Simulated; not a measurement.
# Be5Fe: magnetic states

This session on Be5Fe sets out to compute exchange couplings, then find which magnetic order is lowest.

Computed with an electronic-structure code (DFT PBE, scalar-relativistic, plane waves, PAW for the base; runs at other levels say so in their headings and inputs, unless a step's input says otherwise).

### 1 Starting point

It takes space group F-43m (No. 216, cubic). The conventional cell has a = 5.839 Å, b = 5.839 Å, c = 5.839 Å, α = 90.00°, β = 90.00°, γ = 90.00°. Be (site symmetry 3m) has 6 Be at 2.05 to 2.08 Å as nearest neighbours. Be (site symmetry -43m) has 12 Be at 2.42 Å and 4 Fe at 2.53 Å as nearest neighbours. Around Fe (site symmetry -43m) lie 16 Be at 2.42 to 2.53 Å.

As a file:

```
Be Fe
1.0
     0.00000    2.91931    2.91931
     2.91931    0.00000    2.91931
     2.91931    2.91931    0.00000
Be Fe
5 1
Direct
  0.87576 0.87576 0.87576
  0.87576 0.87576 0.37273
  0.87576 0.37273 0.87576
  0.37273 0.87576 0.87576
  0.50000 0.50000 0.50000
  0.25000 0.25000 0.25000
```

Source of the structure: the Materials Project (structure only). It is taken as it stands there.

### 2 The base run, which the others are set against

input.yaml reads:

```yaml
crystal:
  lattice:
    - [0.0, 2.9193054303, 2.9193054303]
    - [2.9193054303, 0.0, 2.9193054303]
    - [2.9193054303, 2.9193054303, 0.0]
  atoms:
    - { symbol: Be, position: [0.87575571, 0.87575571, 0.87575571] }
    - { symbol: Be, position: [0.87575571, 0.87575571, 0.37273286] }
    - { symbol: Be, position: [0.87575571, 0.37273286, 0.87575571] }
    - { symbol: Be, position: [0.37273286, 0.87575571, 0.87575571] }
    - { symbol: Be, position: [0.5, 0.5, 0.5] }
    - { symbol: Fe, position: [0.25, 0.25, 0.25], spin: 1.6 }
basis:
  ecutwfc: 420
kpoints:
  mp_grid: { grid: [10, 10, 10] }
hamiltonian:
  xc: pbe
scf:
  occupations: { method: gaussian, width: 0.1 }
output:
  forces: true
  stress: true
  eigenvalues: true
  populations: true
magnetization:
  spin_polarized: true
```

Its results, from an earlier run: -824.1385 eV/atom at zero smearing, pressure -0.90 GPa, largest force 0.050 eV/Å, no gap on the mesh, site moments Fe +1.35 μB, in 12 SCF cycles and 15 s.

### 3 Magnetic force theorem (ferromagnetic)

input.yaml reads:

```yaml
crystal:
  lattice:
    - [0.0, 2.9193054303, 2.9193054303]
    - [2.9193054303, 0.0, 2.9193054303]
    - [2.9193054303, 2.9193054303, 0.0]
  atoms:
    - { symbol: Be, position: [0.8757557125, 0.8757557125, 0.8757557125] }
    - { symbol: Be, position: [0.8757557125, 0.8757557125, 0.3727328625] }
    - { symbol: Be, position: [0.8757557125, 0.3727328625, 0.8757557125] }
    - { symbol: Be, position: [0.3727328625, 0.8757557125, 0.8757557125] }
    - { symbol: Be, position: [0.5, 0.5, 0.5] }
    - { symbol: Fe, position: [0.25, 0.25, 0.25], spin: 4.0 }
basis:
  ecutwfc: 420
kpoints:
  mp_grid: { grid: [10, 10, 10] }
hamiltonian:
  xc: pbe
scf:
  occupations: { method: fermi_dirac, width: 0.05 }
output:
  forces: true
  stress: true
  eigenvalues: true
  populations: true
  eigenstates:
    nscf_kmesh: { grid: [12, 12, 12] }
    top_band: c26
    exchange_couplings: { magnetic: [{ species: Fe }] }
magnetization:
  spin_polarized: true
```

Launch:

```sh
dft run input.yaml --threads 1 --pin off --max-ram 2560MiB --backend cpu --events-out ev --progress --plain --runs-dir out
```

Output, shortened:

```text
Warning: RAYON_NUM_THREADS=1 ignored (pool sized by the plan → 1); use --threads N
[...]
Pseudopotentials: kind: paw
Pseudopotential: Be, paw, valence charge 2, recommended cutoff 420 eV (normal), Be.paw
Pseudopotential: Fe, paw, valence charge 16, recommended cutoff 420 eV (normal), Fe.paw
Functional definition: PBE
[...]
Crystal: 6 atoms, lattice volume = 49.759 Å³
Basis set: ecut = 420 eV, 941 PW (Γ), exchange–correlation on 60×60×60 points (8 copies of the dense FFT grid, shifted against one another)
Bands: 21, of which v1, the nominal top of the filled ones, is band 13 counted from 1 (12 counted from 0)
Symmetry: 24 space group operations
Space group: F-43m (ITA 216), of the structure as read, at distance tolerance 3.7e-5 Å
Magnetic group: BNS 216.74 (UNI 1576), of the structure as read, at distance tolerance 3.7e-5 Å
k-points: 47 of 1000 (time reversal used)
[...]
Starting moments: Σ|m| = 4 μB on 1 of 6 sites
[...]
SCF iter   1: F=—  HF=-4947.106772 eV  |F-HF|=—  |Δ(HF+E_count)|=         —  Δρ=1.59e-1 (↑1.59e-1 ↓5.20e-2)  dr2=7.54e0  dr2_m=4.81e0  M=1.965 μB ∫|m|=2.252 μB  β_m=0.30  ethr=3.10e-3  ⟨swp⟩=5.7  Hψ=9451  notcnv=0
[...]
spin=Collinear: Kerker preconditioning applied to the charge; magnetization (m = ρ↑ − ρ↓) channel mixes plain (no charge-response kernel on spin).
[...]
SCF converged after 13 iterations
Magnetization: 1.4636 μB (13.7318 up, 12.2682 down)
Absolute magnetization: 1.6190 μB (∫|ρ↑−ρ↓|, with the PAW one-centre terms)
Spin contamination: 0.0528 ħ² per cell (⟨S²⟩ above its minimum at these occupations)
Per-site moments (μB) at R_I (Å): [(-0.0008289347311260311, 0.8463595657319062), (-0.0008289347311261685, 0.8463595657319062), (-0.0008289347311260956, 0.8463595657319062), (-0.0008289347311260845, 0.8463595657319062), (0.008686610469880271, 0.9990346758492124), (1.3555359096272588, [...]
Free energy (F): -4944.846566 eV
[...]
E sigma→0 (E₀):  -4944.832010 eV
Entropy (-TS):   -0.029112 eV (-4.852 meV/atom)
Fermi energy:    9.825076 eV
[...]
--- Forces (eV/Å), atoms counted from 1 ---
  atom   1  Be     0.02908407     0.02908407     0.02908407
  atom   2  Be    -0.02908407    -0.02908407     0.02908407
  atom   3  Be    -0.02908407     0.02908407    -0.02908407
  atom   4  Be     0.02908407    -0.02908407    -0.02908407
  atom   5  Be    -0.00000000    -0.00000000    -0.00000000
  atom   6  Fe     0.00000000     0.00000000    -0.00000000
[...]
--- Stress (GPa, compression-positive) ---
       -0.876515       0.000000      -0.000000
       -0.000000      -0.876515       0.000000
       -0.000000       0.000000      -0.876515
  P = ⅓ Tr σ = -0.8765 GPa (-8.765 kbar)
--- Band table (eV; the first three rows and the last of 94) ---
[... band rows left out ...]
[...]
--- Löwdin populations: 6 sites ---
  site symbol       q [e]    m [muB]
     0     Be      1.2221     0.0113
     1     Be      1.2221     0.0113
     2     Be      1.2221     0.0113
     3     Be      1.2221     0.0113
     4     Be      1.0904    -0.0105
     5     Fe     16.5597     1.3937
  spilling = 0.133130 (of n_electrons = 26.000000)
```

Run time: 7.3 min. Hardware: 1 thread of Arm Neoverse V2, shared host; peak memory 1.1 GiB.

From exchange_couplings.tsv, on a 12×12×12 mesh, for E = −Σ J e·e over ordered pairs of unit vectors, so positive J favours parallel moments. Site moments: Fe +1.36 μB.

| atom | partner | distance (Å) | J (meV) | count |
| --- | --- | --- | --- | --- |
| Fe6 | Fe6 | 4.13 | 0.47 | 12 |
| Fe6 | Fe6 | 5.84 | 1.90 | 6 |
| Fe6 | Fe6 | 7.15 | 0.26 | 24 |
| Fe6 | Fe6 | 8.26 | 1.17 | 12 |
| Fe6 | Fe6 | 9.23 | -0.02 | 24 |
| Fe6 | Fe6 | 10.11 | 0.38 | 8 |
| Fe6 | Fe6 | 10.92 | 0.02 | 48 |
| Fe6 | Fe6 | 11.68 | -0.20 | 6 |
| Fe6 | Fe6 | 12.39 | 0.03 | 24 |
| Fe6 | Fe6 | 12.39 | -0.12 | 12 |
| Fe6 | Fe6 | 13.06 | 0.06 | 24 |
| Fe6 | Fe6 | 13.69 | -0.11 | 24 |
| Fe6 | Fe6 | 14.30 | -0.05 | 24 |
| Fe6 | Fe6 | 14.89 | -0.01 | 48 |
| Fe6 | Fe6 | 14.89 | -0.05 | 24 |
| Fe6 | Fe6 | 15.99 | 0.00 | 48 |

### 4 Magnetic start with r2SCAN: no spin polarisation

input.yaml reads:

```yaml
crystal:
  lattice:
    - [0.0, 2.9193054303, 2.9193054303]
    - [2.9193054303, 0.0, 2.9193054303]
    - [2.9193054303, 2.9193054303, 0.0]
  atoms:
    - { symbol: Be, position: [0.8757557125, 0.8757557125, 0.8757557125] }
    - { symbol: Be, position: [0.8757557125, 0.8757557125, 0.3727328625] }
    - { symbol: Be, position: [0.8757557125, 0.3727328625, 0.8757557125] }
    - { symbol: Be, position: [0.3727328625, 0.8757557125, 0.8757557125] }
    - { symbol: Be, position: [0.5, 0.5, 0.5] }
    - { symbol: Fe, position: [0.25, 0.25, 0.25] }
basis:
  ecutwfc: 500
kpoints:
  mp_grid: { grid: [10, 10, 10] }
hamiltonian:
  xc: r2scan
scf:
  occupations: { method: gaussian, width: 0.1 }
  lower_state_search: "off"
output:
  forces: true
  stress: true
  eigenvalues: true
```

Launch:

```sh
dft run input.yaml --threads 1 --pin off --max-ram 2560MiB --backend cpu --events-out ev --progress --plain --runs-dir out
```

Output, shortened:

```text
Warning: RAYON_NUM_THREADS=1 ignored (pool sized by the plan → 1); use --threads N
[...]
[... 1 set-up line as earlier in the session ...]
Pseudopotential: Be, paw, valence charge 2, recommended cutoff 500 eV (meta_gga), Be.paw
Pseudopotential: Fe, paw, valence charge 16, recommended cutoff 500 eV (meta_gga), Fe.paw
Functional definition: r2SCAN
[...]
Crystal: 6 atoms, lattice volume = 49.759 Å³
Basis set: ecut = 500 eV, 1243 PW (Γ), exchange–correlation on 128×128×128 points (64 copies of the dense FFT grid, shifted against one another)
Bands: 19, of which v1, the nominal top of the filled ones, is band 13 counted from 1 (12 counted from 0)
[... 2 set-up lines as earlier in the session ...]
k-points: 47 of 1000 (time reversal used)
[...]
SCF converged after 9 iterations
Free energy (F): -4952.404888 eV
[...]
E sigma→0 (E₀):  -4952.391728 eV
Entropy (-TS):   -0.026320 eV (-4.387 meV/atom)
Fermi energy:    9.688977 eV
[...]
--- Forces (eV/Å), atoms counted from 1 ---
  atom   1  Be     0.11728349     0.11728349     0.11728349
  atom   2  Be    -0.11728349    -0.11728349     0.11728349
  atom   3  Be    -0.11728349     0.11728349    -0.11728349
  atom   4  Be     0.11728349    -0.11728349    -0.11728349
  atom   5  Be    -0.00000000    -0.00000000    -0.00000000
  atom   6  Fe    -0.00000000     0.00000000    -0.00000000
[...]
--- Stress (GPa, compression-positive) ---
       -4.129334       0.000000      -0.000000
       -0.000000      -4.129334       0.000000
       -0.000000       0.000000      -4.129334
  P = ⅓ Tr σ = -4.1293 GPa (-41.293 kbar)
--- Band table (eV; the first three rows and the last of 47) ---
  k-point 0: bands = ["-79.7408", "-44.4572", "-44.4572", "-44.4572", "-0.9806", "6.4417", "6.6542", "6.6542", "6.6542", "8.0506", "8.0506", "10.7373", "10.7373", "10.7373", "13.7869", "13.7869", "13.7869", "14.2776", "15.3154"]
[...]
```

Wall time 12 s (1 thread of Arm Neoverse V2, shared host); peak memory 0.48 GiB.

Result: -825.3986 eV/atom at zero smearing, pressure -4.13 GPa, largest force 0.203 eV/Å and no gap on the mesh.

(Part 1 of 2 ends here.)
